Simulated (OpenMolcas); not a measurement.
# Cu⁴⁺ among point charges: CASSCF and CASPT2 levels and susceptibility, part 2 of 2

Aim: the splitting of the states of Cu⁴⁺ in the field of 6 point charges, its lowest levels with spin-orbit coupling and its magnetic susceptibility.

OpenMolcas 26.06; ANO-RCC-VDZP, DKH2, active space 7 electrons in 5 orbitals (3d), orbitals: per spin and parity. Surroundings: 6 point charges of -2 e arranged as an octahedron (Oh), 2.03 Å from the ion. Earlier steps stand in the parts before.

## 6. CASPT2: IPEA 0.25, imaginary shift 0.1 (closed shells correlated: 3s 3p)

a.inp

```
>>> COPY JOB001 $Project.JobIph
&CASPT2
Multistate=10 1 2 3 4 5 6 7 8 9 10
NoMult
Frozen=2 3
IPEA=0.25
Imaginary=0.1
MaxIter=60
WThr=0.0 0.3 0.05
PrWF=0.5
NoMix
>>> COPY JOB002 $Project.JobIph
&CASPT2
Multistate=40 1 2 3 4 5 6 7 8 9 10 11 12 13 14 15 16 17 18 19 20 21 22
23 24 25 26 27 28 29 30 31 32 33 34 35 36 37 38 39 40
NoMult
Frozen=2 3
IPEA=0.25
Imaginary=0.1
MaxIter=60
WThr=0.0 0.3 0.05
PrWF=0.5
NoMix
```

Standard output:

```text
Orbital specifications:
      -----------------------

      Symmetry species                           1   2
                                                ag  au
      Frozen orbitals                            2   3
      Inactive orbitals                          1   3
      Active orbitals                            5   0
      Secondary orbitals                         7  13
      Deleted orbitals                           0   0
      Number of basis functions                 15  19
Type of calculation                        SS-CASPT2
      Fock operator                              state-specific
      IPEA shift                                 0.25
      Real shift                                 0.00
      Imaginary shift                            0.10
      The input orbitals will be transformed to quasi-canonical
Reference energy:       -1661.3934196066
      E2 (Non-variational):      -0.3317914893
      Shift correction:          -0.0000505526
      E2 (Variational):          -0.3318420419
      Total energy:           -1661.7252616484
      Residual norm:              0.0000001244
      Reference weight:           0.96336
      Contributions to the CASPT2 correlation energy
      Active & Virtual Only:         -0.1260580870
      One Inactive Excited:          -0.1533330057
      Two Inactive Excited:          -0.0524003966
Reference energy:       -1661.3934196066
      E2 (Non-variational):      -0.3316155922
      Shift correction:          -0.0000504069
      E2 (Variational):          -0.3316659991
      Total energy:           -1661.7250856056
      Residual norm:              0.0000001272
      Reference weight:           0.96341
      Contributions to the CASPT2 correlation energy
      Active & Virtual Only:         -0.1259633060
      One Inactive Excited:          -0.1532688326
      Two Inactive Excited:          -0.0523834536
::    CASPT2 Root  1     Total energy:  -1661.72526165
::    CASPT2 Root  2     Total energy:  -1661.72508561
::    CASPT2 Root  3     Total energy:  -1661.72462150
::    CASPT2 Root  4     Total energy:  -1661.71841331
::    CASPT2 Root  5     Total energy:  -1661.71572435
::    CASPT2 Root  6     Total energy:  -1661.71844145
::    CASPT2 Root  7     Total energy:  -1661.70590099
::    CASPT2 Root  8     Total energy:  -1661.62353572
::    CASPT2 Root  9     Total energy:  -1661.62353157
::    CASPT2 Root 10     Total energy:  -1661.62346308
Orbital specifications:
      -----------------------

      Symmetry species                           1   2
                                                ag  au
      Frozen orbitals                            2   3
      Inactive orbitals                          1   3
      Active orbitals                            5   0
      Secondary orbitals                         7  13
      Deleted orbitals                           0   0
      Number of basis functions                 15  19
Type of calculation                        SS-CASPT2
      Fock operator                              state-specific
      IPEA shift                                 0.25
      Real shift                                 0.00
      Imaginary shift                            0.10
      The input orbitals will be transformed to quasi-canonical
Reference energy:       -1661.2810597487
      E2 (Non-variational):      -0.3391749357
      Shift correction:          -0.0000518644
      E2 (Variational):          -0.3392268000
      Total energy:           -1661.6202865488
      Residual norm:              0.0000000696
      Reference weight:           0.96233
      Contributions to the CASPT2 correlation energy
      Active & Virtual Only:         -0.1280830229
      One Inactive Excited:          -0.1571180605
      Two Inactive Excited:          -0.0539738522
Reference energy:       -1661.2810597487
      E2 (Non-variational):      -0.3393539570
      Shift correction:          -0.0000519826
      E2 (Variational):          -0.3394059396
      Total energy:           -1661.6204656884
      Residual norm:              0.0000000694
      Reference weight:           0.96228
      Contributions to the CASPT2 correlation energy
      Active & Virtual Only:         -0.1281066495
      One Inactive Excited:          -0.1572766872
      Two Inactive Excited:          -0.0539706203
::    CASPT2 Root  1     Total energy:  -1661.62028655
::    CASPT2 Root  2     Total energy:  -1661.62046569
::    CASPT2 Root  3     Total energy:  -1661.61996308
::    CASPT2 Root  4     Total energy:  -1661.61992770
::    CASPT2 Root  5     Total energy:  -1661.61992799
::    CASPT2 Root  6     Total energy:  -1661.61881109
::    CASPT2 Root  7     Total energy:  -1661.61897018
::    CASPT2 Root  8     Total energy:  -1661.61874163
::    CASPT2 Root  9     Total energy:  -1661.61725409
::    CASPT2 Root 10     Total energy:  -1661.59632351
::    CASPT2 Root 11     Total energy:  -1661.59631606
::    CASPT2 Root 12     Total energy:  -1661.59634557
::    CASPT2 Root 13     Total energy:  -1661.58232189
::    CASPT2 Root 14     Total energy:  -1661.58245928
::    CASPT2 Root 15     Total energy:  -1661.58245132
::    CASPT2 Root 16     Total energy:  -1661.58032832
::    CASPT2 Root 17     Total energy:  -1661.58073219
::    CASPT2 Root 18     Total energy:  -1661.58043665
::    CASPT2 Root 19     Total energy:  -1661.58042937
::    CASPT2 Root 20     Total energy:  -1661.58043615
::    CASPT2 Root 21     Total energy:  -1661.57852623
::    CASPT2 Root 22     Total energy:  -1661.57846031
::    CASPT2 Root 23     Total energy:  -1661.57851660
::    CASPT2 Root 24     Total energy:  -1661.57959714
::    CASPT2 Root 25     Total energy:  -1661.57936856
::    CASPT2 Root 26     Total energy:  -1661.57660412
::    CASPT2 Root 27     Total energy:  -1661.57670946
::    CASPT2 Root 28     Total energy:  -1661.57692123
::    CASPT2 Root 29     Total energy:  -1661.48910986
::    CASPT2 Root 30     Total energy:  -1661.48935021
```

This run took 1.6 s in all on 1 thread of AMD EPYC 9B45 (Zen 5), shared host.

SS-CASPT2: lowest energy less the reference's lowest, -0.3316 hartree; reference weights 0.958 to 0.964.

States without spin-orbit coupling:

| state | degeneracy | E (cm-1) | free-ion L (%) |
| --- | --- | --- | --- |
| 4T1 | 3 | 0 | F (100) |
| 4T2 | 3 | 1638 | F (100) |
| 4A2 | 1 | 4189 | F (100) |
| 4T1 | 3 | 22272 | P (100) |
| 2E | 2 | 22960 | G (93) |
| 2T2 | 3 | 23056 | G (99) |
| 2T1 | 3 | 23297 | G (97) |
| 2A1 | 1 | 23645 | G (100) |
| 2T1 | 3 | 28238 | P (65) |
| 2T1 | 3 | 31292 | H (97) |
| 2E | 2 | 31705 | H (95) |
| 2T2 | 3 | 31726 | H (94) |
| 2E | 2 | 31935 | D (97) |
| 2T1 | 3 | 32151 | H (66) |
| 2T2 | 3 | 32536 | D (94) |
| 2T1 | 3 | 51736 | F (100) |
| 2T2 | 3 | 51877 | F (100) |
| 2A2 | 1 | 52151 | F (100) |
| 2T2 | 3 | 80649 | D (100) |
| 2E | 2 | 80734 | D (100) |

With spin-orbit coupling:

| E (cm-1) | Degeneracy | Label | 2S+1 | g |
| --- | --- | --- | --- | --- |
| 0 | 2 | Γ6 | 4 | 4.96 4.96 4.96 |
| 400 | 4 | Γ8 | 4 |  |
| 1160 | 4 | Γ8 | 4 |  |
| 2060 | 2 | Γ7 | 4 | 0.97 0.97 0.97 |
| 3000 | 2 | Γ6 | 4 | 2.96 2.96 2.96 |
| 3080 | 4 | Γ8 | 4 |  |
| 3780 | 2 | Γ7 | 4 | 1.02 1.02 1.02 |
| 3920 | 4 | Γ8 | 4 |  |
| 6290 | 4 | Γ8 | 4 |  |
| 23190 | 4 | Γ8 | 4 |  |
| 23190 | 2 | Γ7 | 4 | 2.66 2.66 2.66 |
| 23520 | 4 | Γ8 | 4 |  |
| 23590 | 4 | Γ8 | 2 |  |
| 24030 | 4 | Γ8 | 2 |  |
| 24340 | 2 | Γ6 | 2 | 3.55 3.55 3.55 |
| 24490 | 2 | Γ6 | 4 | 2.99 2.99 2.99 |
| 25390 | 2 | Γ7 | 2 | 2.62 2.62 2.62 |
| 25430 | 4 | Γ8 | 2 |  |
| 25750 | 2 | Γ6 | 2 | 2.00 2.00 2.00 |
| 29430 | 4 | Γ8 | 2 |  |
| 30660 | 2 | Γ6 | 2 | 1.01 1.01 1.01 |
| 32430 | 2 | Γ6 | 2 | 3.29 3.29 3.29 |
| 32460 | 4 | Γ8 | 2 |  |
| 32750 | 2 | Γ7 | 2 | 3.86 3.86 3.86 |

Powder χT (cm³ K/mol): 2.33 at 2 K, 2.36 at 5 K, 2.41 at 10 K, 2.52 at 20 K, 2.84 at 50 K, 3.37 at 100 K, 3.81 at 150 K, 4.14 at 200 K, 4.37 at 250 K, 4.53 at 300 K.

A ligand-field fit to the states below 45000 cm-1 gives 10Dq = 2009 cm-1, B = 1407 cm-1 and C = 5467 cm-1 (C/B = 3.89), with a deviation of 810 cm-1.

## 7. The methods side by side

A. CASSCF
B. SS-CASPT2, IPEA 0.25, imaginary shift 0.1 (closed shells correlated: 3s 3p)

| method | ground state | first state of that spin (cm-1) | first gap with spin-orbit (cm-1) | χT at 300 K |
| --- | --- | --- | --- | --- |
| A | 4T1 | 4T2 1510 | 377.4 | 4.60 |
| B | 4T1 | 4T2 1638 | 398.6 | 4.53 |

## 8. Results

What follows sums up all 2 parts.

| quantity | value |
| --- | --- |
| method | SS-CASPT2, IPEA 0.25, imaginary shift 0.1 (closed shells correlated: 3s 3p) |
| spin-free ground state | 4T1, 3-fold in its orbital part |
| first state of the same spin within the active space | 4T2 at 1640 cm⁻¹ |
| lowest level | 2-fold Γ6, g = 4.96, 4.96, 4.96 |
| next level | 398.6 cm⁻¹ |
| χT at 300 K | 4.53 cm³ K/mol |
| effective moment at 300 K | 6.02 μB |

Cost by method:

| method | time of its own steps | time with the reference |
| --- | --- | --- |
| A. CASSCF | 5.5 s | 5.5 s |
| B. SS-CASPT2, IPEA 0.25, imaginary shift 0.1, +3s 3p | 1.6 s | 7.1 s |

Times are of one thread on a shared host.

The spin-free ground state (4T1) comes to 100 % from free-ion F terms and keeps the highest spin of the shell. χT at 300 K is 4.53, against 1.88 cm³ K/mol for the spin alone, so orbital moment adds to it. An active space of the d shell alone favours high spin; real ions in strong fields can be low spin. A ligand-field fit to the states below 45000 cm-1 gives 10Dq = 2009 cm-1, B = 1407 cm-1 and C = 5467 cm-1 (C/B = 3.89), with a deviation of 810 cm-1. CASPT2 does not keep the components of a term degenerate, and the means are used. The field of point charges can differ much from that of real complexes. With metal d orbitals alone active, the gaps between spin states are rough; where two lie within a few thousand cm-1, their order is open. This is an electrostatic model: the charges have no orbitals.
